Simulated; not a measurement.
# SiAsH₂ (doublet): PBE, r2SCAN, PBE0, B3LYP, r2SCAN0 over vertical spin and charge gaps and displaced geometries, cc-pVDZ, part 2 of 3

Gaussian basis; cc-pVDZ, all electrons in the functionals.

### Step 11. r2SCAN, charge 1, triplet

Contents of in.yaml:

```yaml
crystal:
  periodic: [false, false, false]
  atoms:
    - {symbol: Si, position_ang: [0.000000, -0.130861, 1.559201]}
    - {symbol: As, position_ang: [0.000000, 0.053275, -0.605120]}
    - {symbol: H, position_ang: [0.000000, 1.141309, 2.359007]}
    - {symbol: H, position_ang: [0.000000, -1.454938, -0.825589]}
basis:
  gaussian: {orbitals: cc-pVDZ}
total_charge: 1
magnetization: {spin_polarized: true, initial_magnetization: 2}
hamiltonian: {xc: {name: r2SCAN}}
```

Started as:

```sh
> dft run in.yaml --threads 1 --pin off --events-out ev --progress --plain --max-ram 2393MiB
```

Log (excerpt; [...] marks lines left out):

```text
Functional definition: r2SCAN
  name "r2SCAN"
  cite "Furness, Kaplan, Ning, Perdew & Sun, J. Phys. Chem. Lett. 11, 8208 (2020) doi:10.1021/acs.jpclett.0c02405"
  cite "Furness, Kaplan, Ning, Perdew & Sun, J. Phys. Chem. Lett. 11, 9248 (2020) doi:10.1021/acs.jpclett.0c03077"
  parent r2scan
[...]
600 factors; integrals over basis functions are off by at most 1.4e-3 eV
[...]
mean field -68739.03270669 eV, -2526.1128589809 hartree, gradient 7.0e-5 eV, S^2 2.005867; 1 other end points of the search recorded, 0 dependent functions left out
reference -68739.03271644 eV, -2526.1128593395 hartree; 25, 23 occupied and 30, 32 virtual orbitals, 600 factors
Total energy: -68739.03271644 eV, -2526.1128593395 hartree
```

Run time: 5.5 s. Hardware: 1 thread of Arm Neoverse V1, shared host.

From the report: ⟨S²⟩ of the determinant 2.006 (pure triplet: 2.00).

From charge 0, doublet: +8.786 eV.

### Step 12. r2SCAN, displaced geometry v1

Contents of in.yaml:

```yaml
crystal:
  periodic: [false, false, false]
  atoms:
    - {symbol: Si, position_ang: [0.000676, -0.119571, 1.567904]}
    - {symbol: As, position_ang: [-0.000157, 0.048422, -0.607570]}
    - {symbol: H, position_ang: [0.047807, 1.195766, 2.313943]}
    - {symbol: H, position_ang: [-0.054970, -1.463295, -0.840850]}
basis:
  gaussian: {orbitals: cc-pVDZ}
magnetization: {spin_polarized: true, initial_magnetization: 1}
hamiltonian: {xc: {name: r2SCAN}}
output: {forces: true}
```

The command is unchanged.

Log:

```text
Functional definition: r2SCAN
  name "r2SCAN"
  cite "Furness, Kaplan, Ning, Perdew & Sun, J. Phys. Chem. Lett. 11, 8208 (2020) doi:10.1021/acs.jpclett.0c02405"
  cite "Furness, Kaplan, Ning, Perdew & Sun, J. Phys. Chem. Lett. 11, 9248 (2020) doi:10.1021/acs.jpclett.0c03077"
  parent r2scan
  parameter k0 = 0.174
  parameter k1 = 0.065
  parameter a1 = 4.9479
  exchange = r2scan_x(k0 = k0, k1 = k1, a1 = a1)
  correlation = r2scan_c
601 factors; integrals over basis functions are off by at most 1.2e-3 eV
mean field evaluation 1: about -68747.2067 eV, gradient 8.0e0 eV
mean field evaluation 2: about -68745.5307 eV, gradient 1.6e1 eV
mean field evaluation 4: about -68747.8124 eV, gradient 1.0e0 eV
mean field evaluation 8: about -68747.8200 eV, gradient 6.0e-2 eV
mean field evaluation 16: about -68747.8205 eV, gradient 7.2e-4 eV
mean field evaluation 32: about -68747.5951 eV, gradient 1.9e0 eV
mean field -68747.82053920 eV, -2526.4358058690 hartree, gradient 9.3e-6 eV, S^2 0.770298; 5 other end points of the search recorded, 0 dependent functions left out
the calculation of the forces begins
reference -68747.82054817 eV, -2526.4358061990 hartree; 25, 24 occupied and 30, 31 virtual orbitals, 601 factors
Total energy: -68747.82054817 eV, -2526.4358061990 hartree
Atom 0 at     0.000676    -0.119571     1.567904 Å, force    -0.000075     0.030979     0.033495 eV/Å
Atom 1 at    -0.000157     0.048422    -0.607570 Å, force    -0.002970    -0.058288    -0.095010 eV/Å
Atom 2 at     0.047807     1.195766     2.313943 Å, force     0.001443     0.006994     0.068336 eV/Å
Atom 3 at    -0.054970    -1.463295    -0.840850 Å, force     0.001601     0.020315    -0.006821 eV/Å
Dipole moment:    -0.002212    -0.074395     0.174658 e Å
```

Run time: 9.5 s. Hardware: 1 thread of Arm Neoverse V1, shared host.

From the report: ⟨S²⟩ of the determinant 0.770 (pure doublet: 0.75).

From charge 0, doublet: -0.002 eV.

### Step 13. r2SCAN, displaced geometry v2

Contents of in.yaml:

```yaml
crystal:
  periodic: [false, false, false]
  atoms:
    - {symbol: Si, position_ang: [0.118515, -0.135843, 1.550690]}
    - {symbol: As, position_ang: [-0.046359, 0.056667, -0.602037]}
    - {symbol: H, position_ang: [0.030261, 1.112277, 2.353910]}
    - {symbol: H, position_ang: [0.113370, -1.539240, -0.812472]}
basis:
  gaussian: {orbitals: cc-pVDZ}
magnetization: {spin_polarized: true, initial_magnetization: 1}
hamiltonian: {xc: {name: r2SCAN}}
```

Same command.

Log (excerpt; [...] marks lines left out):

```text
Functional definition: r2SCAN
  name "r2SCAN"
  cite "Furness, Kaplan, Ning, Perdew & Sun, J. Phys. Chem. Lett. 11, 8208 (2020) doi:10.1021/acs.jpclett.0c02405"
  cite "Furness, Kaplan, Ning, Perdew & Sun, J. Phys. Chem. Lett. 11, 9248 (2020) doi:10.1021/acs.jpclett.0c03077"
  parent r2scan
[...]
600 factors; integrals over basis functions are off by at most 1.3e-3 eV
[...]
mean field -68747.75240697 eV, -2526.4333020561 hartree, gradient 4.8e-5 eV, S^2 0.771178; 5 other end points of the search recorded, 0 dependent functions left out
reference -68747.75241597 eV, -2526.4333023868 hartree; 25, 24 occupied and 30, 31 virtual orbitals, 600 factors
Total energy: -68747.75241597 eV, -2526.4333023868 hartree
```

It took 8 s on 1 thread of Arm Neoverse V1, shared host.

From the report: ⟨S²⟩ of the determinant 0.771 (pure doublet: 0.75).

From charge 0, doublet: +0.066 eV.

### Step 14. PBE0, charge 0, doublet

Contents of in.yaml:

```yaml
crystal:
  periodic: [false, false, false]
  atoms:
    - {symbol: Si, position_ang: [0.000000, -0.130861, 1.559201]}
    - {symbol: As, position_ang: [0.000000, 0.053275, -0.605120]}
    - {symbol: H, position_ang: [0.000000, 1.141309, 2.359007]}
    - {symbol: H, position_ang: [0.000000, -1.454938, -0.825589]}
basis:
  gaussian: {orbitals: cc-pVDZ}
magnetization: {spin_polarized: true, initial_magnetization: 1}
hamiltonian: {xc: {name: PBE0}}
output: {forces: true, orbitals: {seedname: orbitals}}
```

Same command.

Log:

```text
Functional definition: PBE0
  name "PBE0"
  cite "Adamo & Barone, J. Chem. Phys. 110, 6158 (1999) doi:10.1063/1.478522"
  cite "Perdew, Burke & Ernzerhof, Phys. Rev. Lett. 77, 3865 (1996) doi:10.1103/PhysRevLett.77.3865"
  parent pbe
  parameter a = 0.25
  parameter kappa = 0.804
  parameter beta = 0.06672455060314922
  exchange = (1 - a)*pbe_x(kappa = kappa, mu = beta*pi^2/3) + a*exact_x
  correlation = pbe_c(beta = beta)
600 factors; integrals over basis functions are off by at most 1.4e-3 eV
mean field evaluation 1: about -68737.6320 eV, gradient 6.5e0 eV
mean field evaluation 2: about -68737.3772 eV, gradient 8.9e0 eV
mean field evaluation 4: about -68738.0473 eV, gradient 6.0e-1 eV
mean field evaluation 8: about -68738.0820 eV, gradient 1.0e-1 eV
mean field evaluation 16: about -68738.0838 eV, gradient 2.3e-3 eV
mean field evaluation 32: about -68737.9529 eV, gradient 1.4e0 eV
mean field -68738.08375954 eV, -2526.0779858163 hartree, gradient 1.3e-5 eV, S^2 0.769817; 3 other end points of the search recorded, 0 dependent functions left out
the calculation of the forces begins
reference -68738.08378053 eV, -2526.0779865878 hartree; 25, 24 occupied and 30, 31 virtual orbitals, 600 factors
Total energy: -68738.08378053 eV, -2526.0779865878 hartree
Atom 0 at     0.000000    -0.130861     1.559201 Å, force     0.000000    -0.178008     0.084830 eV/Å
Atom 1 at     0.000000     0.053275    -0.605120 Å, force    -0.000000     0.102262    -0.177714 eV/Å
Atom 2 at     0.000000     1.141309     2.359007 Å, force    -0.000000     0.176307     0.121410 eV/Å
Atom 3 at     0.000000    -1.454938    -0.825589 Å, force    -0.000000    -0.100561    -0.028525 eV/Å
Dipole moment:    -0.000000    -0.066658     0.182098 e Å
```

It took 4.6 s on 1 thread of Arm Neoverse V1, shared host.

From the report: ⟨S²⟩ of the determinant 0.770 (pure doublet: 0.75).

### Step 15. PBE0, charge 0, quartet

in.yaml: that of step 14 with these lines changed.

```diff
@@ -9,3 +9,3 @@
   gaussian: {orbitals: cc-pVDZ}
-magnetization: {spin_polarized: true, initial_magnetization: 1}
+magnetization: {spin_polarized: true, initial_magnetization: 3}
 hamiltonian: {xc: {name: PBE0}}
```

The command is unchanged.

Log:

```text
Functional definition: PBE0
  name "PBE0"
  cite "Adamo & Barone, J. Chem. Phys. 110, 6158 (1999) doi:10.1063/1.478522"
  cite "Perdew, Burke & Ernzerhof, Phys. Rev. Lett. 77, 3865 (1996) doi:10.1103/PhysRevLett.77.3865"
  parent pbe
  parameter a = 0.25
  parameter kappa = 0.804
  parameter beta = 0.06672455060314922
  exchange = (1 - a)*pbe_x(kappa = kappa, mu = beta*pi^2/3) + a*exact_x
  correlation = pbe_c(beta = beta)
600 factors; integrals over basis functions are off by at most 1.4e-3 eV
mean field evaluation 1: about -68735.8385 eV, gradient 5.6e0 eV
mean field evaluation 2: about -68736.1014 eV, gradient 3.5e0 eV
mean field evaluation 4: about -68736.2147 eV, gradient 3.7e-1 eV
mean field evaluation 8: about -68736.2466 eV, gradient 1.3e-2 eV
mean field evaluation 16: about -68736.2466 eV, gradient 8.6e-5 eV
mean field -68736.24657984 eV, -2526.0104707077 hartree, gradient 8.6e-5 eV, S^2 3.757273; 0 other end points of the search recorded, 0 dependent functions left out
the calculation of the forces begins
reference -68736.24660170 eV, -2526.0104715111 hartree; 26, 23 occupied and 29, 32 virtual orbitals, 600 factors
Total energy: -68736.24660170 eV, -2526.0104715111 hartree
Atom 0 at     0.000000    -0.130861     1.559201 Å, force    -0.000000    -0.383630     3.949185 eV/Å
Atom 1 at     0.000000     0.053275    -0.605120 Å, force     0.000000     0.402498    -3.870435 eV/Å
Atom 2 at     0.000000     1.141309     2.359007 Å, force     0.000000     0.051808    -0.020315 eV/Å
Atom 3 at     0.000000    -1.454938    -0.825589 Å, force     0.000000    -0.070676    -0.058435 eV/Å
Dipole moment:     0.000000    -0.072286    -0.112718 e Å
```

Run time: 3.2 s. Hardware: 1 thread of Arm Neoverse V1, shared host.

From the report: ⟨S²⟩ of the determinant 3.757 (pure quartet: 3.75).

From charge 0, doublet: +1.837 eV.

### Step 16. PBE0, charge 1, singlet

in.yaml: that of step 15 with these lines changed.

```diff
@@ -9,3 +9,4 @@
   gaussian: {orbitals: cc-pVDZ}
-magnetization: {spin_polarized: true, initial_magnetization: 3}
+total_charge: 1
+magnetization: {spin_polarized: true, initial_magnetization: 0}
 hamiltonian: {xc: {name: PBE0}}
```

Launched as before.

Log:

```text
Functional definition: PBE0
  name "PBE0"
  cite "Adamo & Barone, J. Chem. Phys. 110, 6158 (1999) doi:10.1063/1.478522"
  cite "Perdew, Burke & Ernzerhof, Phys. Rev. Lett. 77, 3865 (1996) doi:10.1103/PhysRevLett.77.3865"
  parent pbe
  parameter a = 0.25
  parameter kappa = 0.804
  parameter beta = 0.06672455060314922
  exchange = (1 - a)*pbe_x(kappa = kappa, mu = beta*pi^2/3) + a*exact_x
  correlation = pbe_c(beta = beta)
600 factors; integrals over basis functions are off by at most 1.4e-3 eV
mean field evaluation 1: about -68726.8796 eV, gradient 1.6e1 eV
mean field evaluation 2: about -68713.6999 eV, gradient 4.1e1 eV
mean field evaluation 4: about -68729.1214 eV, gradient 2.4e0 eV
mean field evaluation 8: about -68729.2003 eV, gradient 6.2e-2 eV
mean field evaluation 16: about -68729.2003 eV, gradient 3.6e-5 eV
mean field evaluation 32: about -68729.3481 eV, gradient 8.1e-6 eV
mean field evaluation 64: about -68729.3107 eV, gradient 1.3e0 eV
mean field evaluation 96: about -68729.2003 eV, gradient 7.9e-6 eV
mean field -68729.34808679 eV, -2525.7569557642 hartree, gradient 6.0e-8 eV, S^2 0.649137; 9 other end points of the search recorded, 0 dependent functions left out
the calculation of the forces begins
reference -68729.34810769 eV, -2525.7569565321 hartree; 24, 24 occupied and 31, 31 virtual orbitals, 600 factors
Total energy: -68729.34810769 eV, -2525.7569565321 hartree
Atom 0 at     0.000000    -0.130861     1.559201 Å, force    -0.000000     0.821988     0.169396 eV/Å
Atom 1 at     0.000000     0.053275    -0.605120 Å, force    -0.000000    -0.538838    -0.321861 eV/Å
Atom 2 at     0.000000     1.141309     2.359007 Å, force     0.000000    -0.235336     0.521199 eV/Å
Atom 3 at     0.000000    -1.454938    -0.825589 Å, force     0.000000    -0.047813    -0.368735 eV/Å
Dipole moment:     0.000000    -0.161344     0.670278 e Å
```

Wall time 21 s (1 thread of Arm Neoverse V1, shared host).

From the report: ⟨S²⟩ of the determinant 0.649 (pure singlet: 0.00). The determinant of PBE0 (⟨S²⟩ 0.65) is far from a pure spin state, so its energy mixes those of several spin states; that is harmless only where they are near-degenerate.

From charge 0, doublet: +8.736 eV.

### Step 17. PBE0, charge 1, triplet

in.yaml: that of step 16 with these lines changed.

```diff
@@ -10,4 +10,4 @@
 total_charge: 1
-magnetization: {spin_polarized: true, initial_magnetization: 0}
+magnetization: {spin_polarized: true, initial_magnetization: 2}
 hamiltonian: {xc: {name: PBE0}}
-output: {forces: true, orbitals: {seedname: orbitals}}
+output: {orbitals: {seedname: orbitals}}
```

Same command.

Log (excerpt; [...] marks lines left out):

```text
Functional definition: PBE0
  name "PBE0"
  cite "Adamo & Barone, J. Chem. Phys. 110, 6158 (1999) doi:10.1063/1.478522"
  cite "Perdew, Burke & Ernzerhof, Phys. Rev. Lett. 77, 3865 (1996) doi:10.1103/PhysRevLett.77.3865"
  parent pbe
[...]
600 factors; integrals over basis functions are off by at most 1.4e-3 eV
[...]
mean field -68729.39164552 eV, -2525.7585565179 hartree, gradient 4.0e-5 eV, S^2 2.004418; 1 other end points of the search recorded, 0 dependent functions left out
reference -68729.39166756 eV, -2525.7585573278 hartree; 25, 23 occupied and 30, 32 virtual orbitals, 600 factors
Total energy: -68729.39166756 eV, -2525.7585573278 hartree
```

Wall time 3 s (1 thread of Arm Neoverse V1, shared host).

From the report: ⟨S²⟩ of the determinant 2.004 (pure triplet: 2.00).

From charge 0, doublet: +8.692 eV.

### Step 18. PBE0, displaced geometry v1

Contents of in.yaml:

```yaml
crystal:
  periodic: [false, false, false]
  atoms:
    - {symbol: Si, position_ang: [0.000676, -0.119571, 1.567904]}
    - {symbol: As, position_ang: [-0.000157, 0.048422, -0.607570]}
    - {symbol: H, position_ang: [0.047807, 1.195766, 2.313943]}
    - {symbol: H, position_ang: [-0.054970, -1.463295, -0.840850]}
basis:
  gaussian: {orbitals: cc-pVDZ}
magnetization: {spin_polarized: true, initial_magnetization: 1}
hamiltonian: {xc: {name: PBE0}}
output: {forces: true, orbitals: {seedname: orbitals}}
```

The command is unchanged.

Log:

```text
Functional definition: PBE0
  name "PBE0"
  cite "Adamo & Barone, J. Chem. Phys. 110, 6158 (1999) doi:10.1063/1.478522"
  cite "Perdew, Burke & Ernzerhof, Phys. Rev. Lett. 77, 3865 (1996) doi:10.1103/PhysRevLett.77.3865"
  parent pbe
  parameter a = 0.25
  parameter kappa = 0.804
  parameter beta = 0.06672455060314922
  exchange = (1 - a)*pbe_x(kappa = kappa, mu = beta*pi^2/3) + a*exact_x
  correlation = pbe_c(beta = beta)
601 factors; integrals over basis functions are off by at most 1.2e-3 eV
mean field evaluation 1: about -68737.6301 eV, gradient 6.5e0 eV
mean field evaluation 2: about -68737.3279 eV, gradient 9.2e0 eV
mean field evaluation 4: about -68738.0497 eV, gradient 6.0e-1 eV
mean field evaluation 8: about -68738.0831 eV, gradient 9.9e-2 eV
mean field evaluation 16: about -68738.0849 eV, gradient 2.6e-3 eV
mean field evaluation 32: about -68737.9420 eV, gradient 1.3e0 eV
mean field -68738.08485475 eV, -2526.0780260645 hartree, gradient 1.6e-5 eV, S^2 0.769807; 4 other end points of the search recorded, 0 dependent functions left out
the calculation of the forces begins
reference -68738.08487583 eV, -2526.0780268395 hartree; 25, 24 occupied and 30, 31 virtual orbitals, 601 factors
Total energy: -68738.08487583 eV, -2526.0780268395 hartree
Atom 0 at     0.000676    -0.119571     1.567904 Å, force    -0.000385     0.026703    -0.044150 eV/Å
Atom 1 at    -0.000157     0.048422    -0.607570 Å, force    -0.002709    -0.058052    -0.028490 eV/Å
Atom 2 at     0.047807     1.195766     2.313943 Å, force     0.001763     0.017229     0.078045 eV/Å
Atom 3 at    -0.054970    -1.463295    -0.840850 Å, force     0.001331     0.014120    -0.005406 eV/Å
Dipole moment:    -0.002040    -0.069716     0.180830 e Å
```

Wall time 4.7 s (1 thread of Arm Neoverse V1, shared host).

From the report: ⟨S²⟩ of the determinant 0.770 (pure doublet: 0.75).

From charge 0, doublet: -0.001 eV.

(Part 2 of 3 ends here.)
